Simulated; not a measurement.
# Sb7C: one candidate of a structure search, part 3 of 3

The task: take a trial cell of Sb7C to zero force and stress.

DFT PBE, scalar-relativistic, plane waves, PAW. Earlier steps stand in the parts before.

### 4 Full relaxation

The end of the coarse run is made exact in the group found at a tolerance of 0.06 Å and reduced to its primitive cell.

Input file input.yaml:

```yaml
crystal:
  lattice:
    - [-3.68021938, 3.68021938, 3.68021938]
    - [3.68021938, -3.68021938, 3.68021938]
    - [3.68021938, 3.68021938, -3.68021938]
  atoms:
    - { symbol: Sb, position: [0.0, 0.5, 0.5] }
    - { symbol: Sb, position: [0.5, 0.5, 0.0] }
    - { symbol: Sb, position: [0.5, 0.0, 0.5] }
    - { symbol: Sb, position: [0.0, 0.0, 0.5] }
    - { symbol: Sb, position: [0.0, 0.5, 0.0] }
    - { symbol: Sb, position: [0.5, 0.0, 0.0] }
    - { symbol: Sb, position: [0.5, 0.5, 0.5] }
    - { symbol: C, position: [0.0, 0.0, 0.0] }
basis:
  ecutwfc: 420
kpoints:
  mp_grid: { grid: [8, 8, 8] }
hamiltonian:
  xc: pbe
scf:
  occupations: { method: gaussian, width: 0.1 }
output:
  forces: true
  stress: true
  eigenvalues: true
relax:
  adjacent_minimum: "off"
  f_tol: 0.01
  max_steps: 80
  cell: { stress_tol: 0.05 }
```

On the command line:

```console
$ dft run input.yaml --threads 1 --pin off --max-ram 2048MiB --backend cpu --events-out ev --progress --plain --runs-dir out
```

What it wrote:

```text
Warning: RAYON_NUM_THREADS=1 ignored (pool sized by the plan → 1); use --threads N
Engine: dft, x86_64-unknown-linux-gnu
Pseudopotentials: kind: paw
Pseudopotential: Sb, paw, valence charge 15, recommended cutoff 420 eV (normal), Sb.paw
Pseudopotential: C, paw, valence charge 4, recommended cutoff 420 eV (normal), C.paw
Functional definition: PBE
  parameter kappa = 0.804
  parameter beta = 0.06672455060314922
  exchange = pbe_x(kappa = kappa, mu = beta*pi^2/3)
  correlation = pbe_c(beta = beta)
Crystal: 8 atoms, lattice volume = 199.380 Å³
Basis set: ecut = 420 eV, 3925 PW (Γ), exchange–correlation on 90×90×90 points (8 copies of the dense FFT grid, shifted against one another)
Bands: 66, of which v1, the nominal top of the filled ones, is band 55 counted from 1 (54 counted from 0)
Symmetry: 48 space group operations
Space group: Im-3m (ITA 229), of the structure as read, at distance tolerance 5.8e-5 Å
k-points: 29 of 512
Non-local potential: Sb, projectors of the file, l = 0: 2, l = 1: 2, l = 2: 2, l = 3: 2
Non-local potential: C, projectors of the file, l = 0: 2, l = 1: 2, l = 2: 1
PAW form: soft (Blöchl's): semilocal exchange-correlation on the pseudo side does not see the compensation charge
PAW one-centre angular grid: Sb, 590 points (default); XC on 64 Gauss nodes
PAW one-centre angular grid: C, 110 points (default); XC on 64 Gauss nodes
Initial density: superposition of atomic densities (neutral atoms: chi_scale 0, normalization atom), corrected by the library's trained network
Initial wavefunctions: pseudopotential atomic-orbital guess
Functional: x = pbe(κ = 0.804, μ = 0.2195149727645171), c = pbe(β = 0.06672455060314922)
SCF iter   1: F=—  HF=-45634.973025 eV  |F-HF|=—  |Δ(HF+E_count)|=         —  Δρ=3.24e-3  dr2=5.04e-2  ethr=1.77e-3  ⟨swp⟩=8.5  Hψ=7769  notcnv=0  defer=1
preconditioner: auto → Kerker (q_TF=auto, 2.467 Å⁻¹)  [metal: Δε(μ)=0.038 eV  Ē_g=7.399 eV  σ=0.100 eV  W_gap=0.21  n_scr=54 (ndim 8)  ℏωp=16.4 eV  f_vac=0.000  D(μ)=6.52/eV (n_scr^D=54)]
SCF iter   2: F=—  HF=-45634.967079 eV  |F-HF|=—  |Δ(HF+E_count)|=   5.95e-3  Δρ=1.78e-3  dr2=1.51e-2  ethr=4.63e-5  ⟨swp⟩=2.2  Hψ=3742  notcnv=0  defer=1
SCF iter   3: F=—  HF=-45634.966385 eV  |F-HF|=—  |Δ(HF+E_count)|=   6.93e-4  Δρ=4.09e-4  dr2=2.40e-4  ethr=1.39e-5  ⟨swp⟩=1.8  Hψ=1861  notcnv=0  defer=1
SCF iter   4: F=—  HF=-45634.966286 eV  |F-HF|=—  |Δ(HF+E_count)|=   9.94e-5  Δρ=1.90e-4  dr2=7.71e-5  ethr=2.21e-7  ⟨swp⟩=2.0  Hψ=3374  notcnv=0  defer=1
SCF iter   5: F=—  HF=-45634.966320 eV  |F-HF|=—  |Δ(HF+E_count)|=   3.41e-5  Δρ=7.67e-5  dr2=1.22e-5  ethr=7.07e-8  ⟨swp⟩=2.0  Hψ=3381  notcnv=0  defer=1
SCF iter   6: F=—  HF=-45634.966315 eV  |F-HF|=—  |Δ(HF+E_count)|=   4.90e-6  Δρ=3.58e-5  dr2=1.96e-6  ethr=1.12e-8  ⟨swp⟩=2.9  Hψ=3539  notcnv=0  defer=1
SCF iter   7: F=—  HF=-45634.966314 eV  |F-HF|=—  |Δ(HF+E_count)|=   9.05e-7  Δρ=1.31e-5  dr2=2.55e-7  ethr=1.80e-9  ⟨swp⟩=2.4  Hψ=3211  notcnv=0  defer=1
SCF iter   8: F=-45634.966314 eV  HF=-45634.966314 eV  |F-HF|=4.08e-8  |Δ(HF+E_count)|=   1.30e-7  Δρ=4.66e-6  dr2=3.57e-8  ethr=9.17e-11  ⟨swp⟩=8.8  Hψ=7360  notcnv=0
SCF 1 converged in 8 iterations: F = -45634.966314 eV  dr2 = 3.57e-8
relax step   1: F+E_penalty+E_count = -45634.96631417 eV  Δ(F+E_penalty+E_count) = +0.000e0 eV  max|allowed force component| = 4.084e-29 eV/Å  Δτ_max = 0.0000 Å  P = +0.184 GPa  Ω = 199.380 Å³  (8 SCF iters, dr2 threshold 1.00e-7 eV, accepted)
Crystal: 8 atoms, lattice volume = 200.477 Å³
Initial density: handed on by an earlier stage of this run
Initial wavefunctions: those handed on with the density
iter 1 solved again at ethr=3.31e-7 eV; its pass at ethr=3.10e-3 eV (dr2=3.60e-4 eV) is discarded
SCF iter   1: F=—  HF=-45634.965973 eV  |F-HF|=—  |Δ(HF+E_count)|=         —  Δρ=2.65e-4  dr2=3.39e-4  ethr=3.31e-7  ⟨swp⟩=3.0  Hψ=8739  notcnv=0
preconditioner: auto → Kerker (q_TF=auto, 2.465 Å⁻¹)  [metal: Δε(μ)=0.031 eV  Ē_g=7.366 eV  σ=0.100 eV  W_gap=0.17  n_scr=54 (ndim 8)  ℏωp=16.4 eV  f_vac=0.000  D(μ)=6.71/eV (n_scr^D=54)]
SCF iter   2: F=—  HF=-45634.965959 eV  |F-HF|=—  |Δ(HF+E_count)|=   1.32e-5  Δρ=1.39e-4  dr2=8.86e-5  ethr=3.11e-7  ⟨swp⟩=1.0  Hψ=1914  notcnv=0
SCF iter   3: F=—  HF=-45634.965956 eV  |F-HF|=—  |Δ(HF+E_count)|=   2.93e-6  Δρ=1.52e-5  dr2=7.23e-7  ethr=8.13e-8  ⟨swp⟩=1.7  Hψ=1951  notcnv=0
SCF iter   4: F=—  HF=-45634.965996 eV  |F-HF|=—  |Δ(HF+E_count)|=   3.93e-5  Δρ=3.41e-6  dr2=2.76e-8  ethr=6.63e-10  ⟨swp⟩=2.0  Hψ=2479  notcnv=0
iter 5 did not close the SCF: its close was put off for the readings that it lacked (scf_convergence_deferred on its scf_iter line)
SCF iter   5: F=-45634.965996 eV  HF=-45634.965996 eV  |F-HF|=3.78e-10  |Δ(HF+E_count)|=   3.79e-9  Δρ=1.01e-6  dr2=2.50e-9  ethr=2.53e-11  ⟨swp⟩=2.0  Hψ=2382  notcnv=0
SCF iter   6: F=-45634.965996 eV  HF=-45634.965996 eV  |F-HF|=1.24e-10  |Δ(HF+E_count)|=  2.18e-10  Δρ=2.67e-7  dr2=1.61e-10  ethr=2.29e-12  ⟨swp⟩=1.1  Hψ=5698  notcnv=0
SCF 2 converged in 6 iterations: F = -45634.965996 eV  dr2 = 1.61e-10
relax step   2: F+E_penalty+E_count = -45634.96599575 eV  Δ(F+E_penalty+E_count) = +3.184e-4 eV  max|allowed force component| = 2.821e-29 eV/Å  Δτ_max = 0.0000 Å  P = -0.157 GPa  Ω = 200.477 Å³  energy of the carried Pulay correction = -4.032e-4 eV  (6 SCF iters, dr2 threshold 8.43e-8 eV, accepted)
Crystal: 8 atoms, lattice volume = 199.970 Å³
iter 1 solved again at ethr=6.86e-8 eV; its pass at ethr=3.10e-3 eV (dr2=7.47e-5 eV) is discarded
SCF iter   1: F=—  HF=-45634.966393 eV  |F-HF|=—  |Δ(HF+E_count)|=         —  Δρ=1.21e-4  dr2=7.05e-5  ethr=6.86e-8  ⟨swp⟩=3.0  Hψ=8719  notcnv=0
preconditioner: auto → Kerker (q_TF=auto, 2.466 Å⁻¹)  [metal: Δε(μ)=0.030 eV  Ē_g=7.378 eV  σ=0.100 eV  W_gap=0.17  n_scr=54 (ndim 8)  ℏωp=16.4 eV  f_vac=0.000  D(μ)=6.66/eV (n_scr^D=54)]
SCF iter   2: F=—  HF=-45634.966397 eV  |F-HF|=—  |Δ(HF+E_count)|=   3.71e-6  Δρ=6.33e-5  dr2=1.83e-5  ethr=6.47e-8  ⟨swp⟩=1.0  Hψ=1914  notcnv=0
SCF iter   3: F=—  HF=-45634.966432 eV  |F-HF|=—  |Δ(HF+E_count)|=   3.56e-5  Δρ=6.94e-6  dr2=1.43e-7  ethr=1.68e-8  ⟨swp⟩=1.7  Hψ=1948  notcnv=0
iter 4 did not close the SCF: its close was put off for the readings that it lacked (scf_convergence_deferred on its scf_iter line)
SCF iter   4: F=-45634.966432 eV  HF=-45634.966432 eV  |F-HF|=8.00e-10  |Δ(HF+E_count)|=   2.38e-8  Δρ=1.34e-6  dr2=4.26e-9  ethr=1.31e-10  ⟨swp⟩=2.0  Hψ=2479  notcnv=0
iter 5 did not close the SCF: its close was put off for the readings that it lacked (scf_convergence_deferred on its scf_iter line)
SCF iter   5: F=-45634.966432 eV  HF=-45634.966432 eV  |F-HF|=8.73e-11  |Δ(HF+E_count)|=  5.82e-10  Δρ=5.02e-7  dr2=5.49e-10  ethr=3.91e-12  ⟨swp⟩=2.0  Hψ=2430  notcnv=0
SCF iter   6: F=-45634.966432 eV  HF=-45634.966432 eV  |F-HF|=4.37e-11  |Δ(HF+E_count)|=  4.37e-11  Δρ=1.50e-7  dr2=6.79e-11  ethr=1.00e-12  ⟨swp⟩=1.0  Hψ=4430  notcnv=0
SCF 3 converged in 6 iterations: F = -45634.966432 eV  dr2 = 6.79e-11
relax step   3: F+E_penalty+E_count = -45634.96643244 eV  Δ(F+E_penalty+E_count) = -4.367e-4 eV  max|allowed force component| = 2.408e-29 eV/Å  Δτ_max = 0.0000 Å  P = -0.001 GPa  Ω = 199.970 Å³  energy of the carried Pulay correction = -2.171e-4 eV  (6 SCF iters, dr2 threshold 6.17e-8 eV, accepted)
Initial wavefunctions: pseudopotential atomic-orbital guess (no wavefunctions were taken with the density)
iter 1 solved again at ethr=5.40e-7 eV; its pass at ethr=3.10e-3 eV (dr2=5.89e-4 eV) is discarded
SCF iter   1: F=—  HF=-45634.966642 eV  |F-HF|=—  |Δ(HF+E_count)|=         —  Δρ=6.09e-6  dr2=3.49e-8  ethr=5.40e-7  ⟨swp⟩=3.0  Hψ=12014  notcnv=0
eigensolver tolerance schedule: the retry pair's looser diagonalisation over-reported the residual by 16853.79 of it (diagonalisation noise at an unbounded share of the residual, at the tolerance the schedule requests for it); recorded, not acted on — ethr = c·dr2/N_el stays at c = 1.0e-1
SCF iter   2: F=—  HF=-45634.966693 eV  |F-HF|=—  |Δ(HF+E_count)|=   5.10e-5  Δρ=2.64e-6  dr2=5.20e-9  ethr=3.20e-11  ⟨swp⟩=4.3  Hψ=5294  notcnv=0
SCF iter   3: F=—  HF=-45634.966693 eV  |F-HF|=—  |Δ(HF+E_count)|=   7.67e-9  Δρ=9.64e-7  dr2=4.36e-10  ethr=4.77e-12  ⟨swp⟩=2.0  Hψ=2366  notcnv=0
iter 4 did not close the SCF: its close was put off for the readings that it lacked (scf_convergence_deferred on its scf_iter line)
SCF iter   4: F=-45634.966693 eV  HF=-45634.966693 eV  |F-HF|=2.18e-11  |Δ(HF+E_count)|=   1.33e-9  Δρ=1.98e-7  dr2=6.23e-11  ethr=1.00e-12  ⟨swp⟩=2.0  Hψ=2365  notcnv=0
iter 5 did not close the SCF: its close was put off for the readings that it lacked (scf_convergence_deferred on its scf_iter line)
SCF iter   5: F=-45634.966693 eV  HF=-45634.966693 eV  |F-HF|=1.46e-11  |Δ(HF+E_count)|=  5.09e-11  Δρ=6.75e-8  dr2=6.09e-12  ethr=1.00e-12  ⟨swp⟩=1.0  Hψ=1914  notcnv=0
iter 6 did not close the SCF: its close was put off for the readings that it lacked (scf_convergence_deferred on its scf_iter line)
SCF iter   6: F=-45634.966693 eV  HF=-45634.966693 eV  |F-HF|=2.18e-11  |Δ(HF+E_count)|=  1.46e-11  Δρ=3.51e-8  dr2=1.54e-12  ethr=1.00e-12  ⟨swp⟩=1.0  Hψ=1914  notcnv=0
iter 7 did not close the SCF: its close was put off for the readings that it lacked (scf_convergence_deferred on its scf_iter line)
SCF iter   7: F=-45634.966693 eV  HF=-45634.966693 eV  |F-HF|=0.00e0  |Δ(HF+E_count)|=  1.46e-11  Δρ=4.52e-9  dr2=2.99e-14  ethr=1.00e-12  ⟨swp⟩=1.0  Hψ=1914  notcnv=0
SCF iter   8: F=-45634.966693 eV  HF=-45634.966693 eV  |F-HF|=1.46e-11  |Δ(HF+E_count)|=    0.00e0  Δρ=4.39e-10  dr2=2.68e-16  ethr=1.00e-12  ⟨swp⟩=1.2  Hψ=3984  notcnv=0
SCF 4 converged in 8 iterations: F = -45634.966693 eV  dr2 = 2.68e-16
relax step   4: F+E_penalty+E_count = -45634.96669268 eV  Δ(F+E_penalty+E_count) = -2.602e-4 eV  max|allowed force component| = 3.137e-29 eV/Å  Δτ_max = 0.0000 Å  P = -0.001 GPa  Ω = 199.970 Å³  stress off target by 8.87e-4 GPa  SCF on the basis re-selected at this cell (its energy is not comparable with the rows above)  (8 SCF iters)
basis re-selected at this cell: Δ(F+E_penalty+E_count) = -2.602e-4 eV, ΔP = -0.000 GPa vs the last step (what re-selecting the basis moved, of the pressure what is left beyond the Pulay correction that the steps carried, after the strain that the cell walked since its last selection, with what the two solves' SCF thresholds leave and, on support functions, any second-order correction that the steps lacked; it is no measure of the basis error at this ecutwfc). This SCF's stress stands 8.87e-4 GPa from its target on what of the cell is left free (relax.cell.stress_tol is 5.00e-2 GPa) and its largest allowed force component is 3.14e-29 eV/Å (relax.f_tol is 1.00e-2 eV/Å): within both
SCF converged after 8 iterations
Free energy (F): -45634.966693 eV
Harris-Foulkes:  -45634.966693 eV  (|F-HF|=1.46e-11)
Internal energy: -45634.933410 eV  (E = F + TS)
E sigma→0 (E₀):  -45634.950051 eV
Entropy (-TS):   -0.033283 eV (-4.160 meV/atom)
Fermi energy:    11.110234 eV
--- Per-component energies (eV) ---
  E_band       = -1040.194514
  E_kinetic    = 1519.553887
  E_local      = -10454.982326  (includes V_loc(G=0)·N_el)
  E_nonlocal   = 2559.660565
  E_hartree    = 4759.591569
  E_xc         = -1013.681683
  E_vxc        = -728.467183  (∫ρ·V_xc dr)
  E_paw        = -32119.190054  (= ΣΔE_a)
  E_vpaw       = -3455.142585  (= ΣTr[D̂ρ^β])
  E_aug_tail   = -0.000010  (compensation charges beyond the density's cutoff)
  E_ewald      = -10885.885358
  E_smearing   = -0.033283  (= −TS)
  E_closure    = -0.000000  (closes the sum)
  Σ components = -45634.966693   (vs F -45634.966693, Δ=0.00e0)
--- Forces (eV/Å), atoms counted from 1 ---
  atom   1  Sb    -0.00000000    -0.00000000     0.00000000
  atom   2  Sb     0.00000000    -0.00000000     0.00000000
  atom   3  Sb     0.00000000    -0.00000000     0.00000000
  atom   4  Sb     0.00000000    -0.00000000     0.00000000
  atom   5  Sb     0.00000000    -0.00000000     0.00000000
  atom   6  Sb     0.00000000    -0.00000000    -0.00000000
  atom   7  Sb     0.00000000    -0.00000000     0.00000000
  atom   8  C      0.00000000    -0.00000000    -0.00000000
  max |Σ_I F_I| component: 2.17e-28 eV/Å
--- Stress (GPa, compression-positive) ---
       -0.000887      -0.000000       0.000000
        0.000000      -0.000887      -0.000000
       -0.000000      -0.000000      -0.000887
  P = ⅓ Tr σ = -0.0009 GPa (-0.009 kbar)
--- Band table (eV; the first three rows and the last of 29) ---
  k-point 0: bands = ["-18.2110", "-18.2110", "-18.2110", "-18.1952", "-18.1952", "-18.1952", "-18.1830", "-18.1830", "-18.1723", "-18.1723", "-18.1723", "-18.1591", "-18.1581", "-18.1581", "-18.1374", "-18.1374", "-18.1374", "-18.1169", "-18.1169", "-18.1169", "-18.0866", "-18.0860", "-18.0860", "-18.0823", "-18.0823", "-18.0757", "-18.0710", "-18.0710", "-18.0710", "-18.0364", "-18.0364", "-18.0364", "-18.0306", "-18.0306", "-18.0306", "-1.8645", "2.3015", "2.3015", "2.4194", "2.4194", "2.4194", "2.5883", "5.1659", "5.1659", "5.1659", "5.6508", "6.0770", "6.0770", "6.0770", "9.4178", "9.4178", "9.4178", "12.3448", "12.3448", "12.3448", "13.0701", "13.0701", "13.7608", "14.5521", "14.5521", "14.7311", "14.7311", "14.7311", "15.3298", "15.3298", "15.3298"]
  k-point 1: bands = ["-18.2091", "-18.2081", "-18.2067", "-18.1941", "-18.1928", "-18.1909", "-18.1811", "-18.1802", "-18.1709", "-18.1707", "-18.1697", "-18.1576", "-18.1571", "-18.1571", "-18.1378", "-18.1370", "-18.1369", "-18.1185", "-18.1176", "-18.1176", "-18.0874", "-18.0869", "-18.0862", "-18.0833", "-18.0829", "-18.0767", "-18.0728", "-18.0727", "-18.0727", "-18.0415", "-18.0396", "-18.0374", "-18.0350", "-18.0341", "-18.0323", "-1.7805", "1.9152", "2.2200", "2.3158", "2.3576", "2.3929", "2.5661", "5.3050", "5.3357", "5.4333", "5.6176", "6.2322", "6.2960", "6.5335", "9.1417", "9.5053", "9.6770", "12.0397", "12.1783", "12.2728", "12.6579", "12.8255", "13.5159", "14.2020", "14.4875", "14.5053", "14.7245", "14.9008", "14.9622", "14.9967", "15.2588"]
  k-point 2: bands = ["-18.2047", "-18.2009", "-18.1969", "-18.1923", "-18.1869", "-18.1784", "-18.1756", "-18.1722", "-18.1680", "-18.1643", "-18.1608", "-18.1544", "-18.1541", "-18.1538", "-18.1387", "-18.1355", "-18.1355", "-18.1237", "-18.1198", "-18.1196", "-18.0904", "-18.0883", "-18.0867", "-18.0860", "-18.0846", "-18.0792", "-18.0791", "-18.0788", "-18.0764", "-18.0562", "-18.0483", "-18.0450", "-18.0429", "-18.0415", "-18.0345", "-1.5300", "1.0732", "2.0500", "2.1091", "2.2235", "2.3341", "2.7077", "4.7247", "5.7361", "6.1176", "6.3509", "6.7027", "6.8895", "7.6436", "8.5275", "9.7626", "10.2925", "11.3150", "11.5370", "11.5593", "11.8549", "11.9800", "13.3467", "13.3955", "13.6607", "14.2546", "14.4806", "14.5772", "14.6436", "15.2990", "15.4012"]
  k-point 28: bands = ["-18.1567", "-18.1567", "-18.1567", "-18.1469", "-18.1469", "-18.1469", "-18.1404", "-18.1404", "-18.1404", "-18.1341", "-18.1341", "-18.1341", "-18.1321", "-18.1321", "-18.1307", "-18.1307", "-18.1307", "-18.1249", "-18.1167", "-18.1163", "-18.1163", "-18.1085", "-18.1085", "-18.1085", "-18.1070", "-18.1070", "-18.1043", "-18.1043", "-18.1043", "-18.0958", "-18.0958", "-18.0958", "-18.0922", "-18.0808", "-18.0808", "0.5562", "0.5562", "0.8001", "0.8001", "0.8001", "1.5627", "3.2461", "3.5348", "8.4609", "8.4609", "8.4609", "8.6215", "8.6215", "8.6215", "10.2085", "11.3335", "11.3335", "11.3335", "11.4990", "11.4990", "11.8415", "11.8415", "11.8415", "11.9919", "11.9919", "11.9919", "12.0219", "12.0219", "12.0219", "12.5521", "12.5521"]
--- Relaxed structure (3 steps of the walk, 3 accepted, 1 SCFs on fresh bases) ---
  F+E_penalty+E_count = -45634.96669268 eV   max|allowed force component| = 3.137e-29 eV/Å   (the final SCF, on the basis selected at the relaxed cell)
  cell:  # Å, volume = 199.9696 Å³
    - [-3.6838445643312276, 3.6838445643312276, 3.6838445643312276]
    - [3.6838445643312276, -3.6838445643312276, 3.6838445643312276]
    - [3.6838445643312276, 3.6838445643312276, -3.6838445643312276]
  atoms:
    - { symbol: Sb, position: [2.1735896981008357e-35, 0.5, 0.5] }
    - { symbol: Sb, position: [0.5, 0.5, 1.0528948690545426e-34] }
    - { symbol: Sb, position: [0.5, 1.5254402781106763e-34, 0.5] }
    - { symbol: Sb, position: [0.0, 0.0, 0.5] }
    - { symbol: Sb, position: [0.0, 0.5, 0.0] }
    - { symbol: Sb, position: [0.5, 0.0, 0.0] }
    - { symbol: Sb, position: [0.5, 0.5, 0.5] }
    - { symbol: C, position: [-7.069580807804396e-37, 4.991294401402392e-36, 4.062879572423367e-36] }
```

It took 80 s on 1 thread of Intel Xeon Platinum 8488C (Sapphire Rapids), shared host; peak memory 0.68 GiB.

Relaxation path:

```csv
step,E - E(step 1) (eV/cell),largest force component (eV/Å),pressure (GPa),volume (Å³)
1,0.0000,0.0000,0.18,199.38
2,0.0003,0.0000,-0.16,200.48
3,-0.0001,0.0000,0.00,199.97
4,-0.0004,0.0000,0.00,199.97
```

Step 1 is the start. Step 4 repeats the geometry before it on a plane-wave basis chosen anew for that cell, so its energy need not be comparable with the rows above.

Lengths and angles in the start's conventional setting:

|  | before | after | change |
| --- | --- | --- | --- |
| a (Å) | 7.360 | 7.368 | +0.1 % |
| b (Å) | 7.360 | 7.368 | +0.1 % |
| c (Å) | 7.360 | 7.368 | +0.1 % |
| volume (Å³/atom) | 24.92 | 25.00 | +0.3 % |
| shortest distance (Å) | 3.187 | 3.190 | +0.1 % |
| space group (0.01 Å) | Im-3m | Im-3m | same |

Forces and stress were held to the start's 48 operations: a distortion of lower symmetry was not tested.

### 5 Summary of results

This closing draws on all 3 parts. Changes of volume or cell count from the first structure of part 1.

| quantity | value |
| --- | --- |
| symmetry at the end (tolerance 0.05 Å) | space group Im-3m (No. 229) |
| conventional cell | a = 7.368 Å, b = 7.368 Å, c = 7.368 Å, α = 90.00°, β = 90.00°, γ = 90.00° |
| volume | 25.00 Å³/atom |
| energy over the elements | +0.93 eV/atom |
| gap on the mesh | none (metal) |

What this shows: The space group Im-3m (No. 229) is kept, and the volume per atom shrinks by 12.6 % from the first guess. The formation energy is positive, so the separate elements lie lower. No finished test with a distortion of lower symmetry is shown, so the end may be a saddle point. Spin-orbit coupling is left out for Sb.
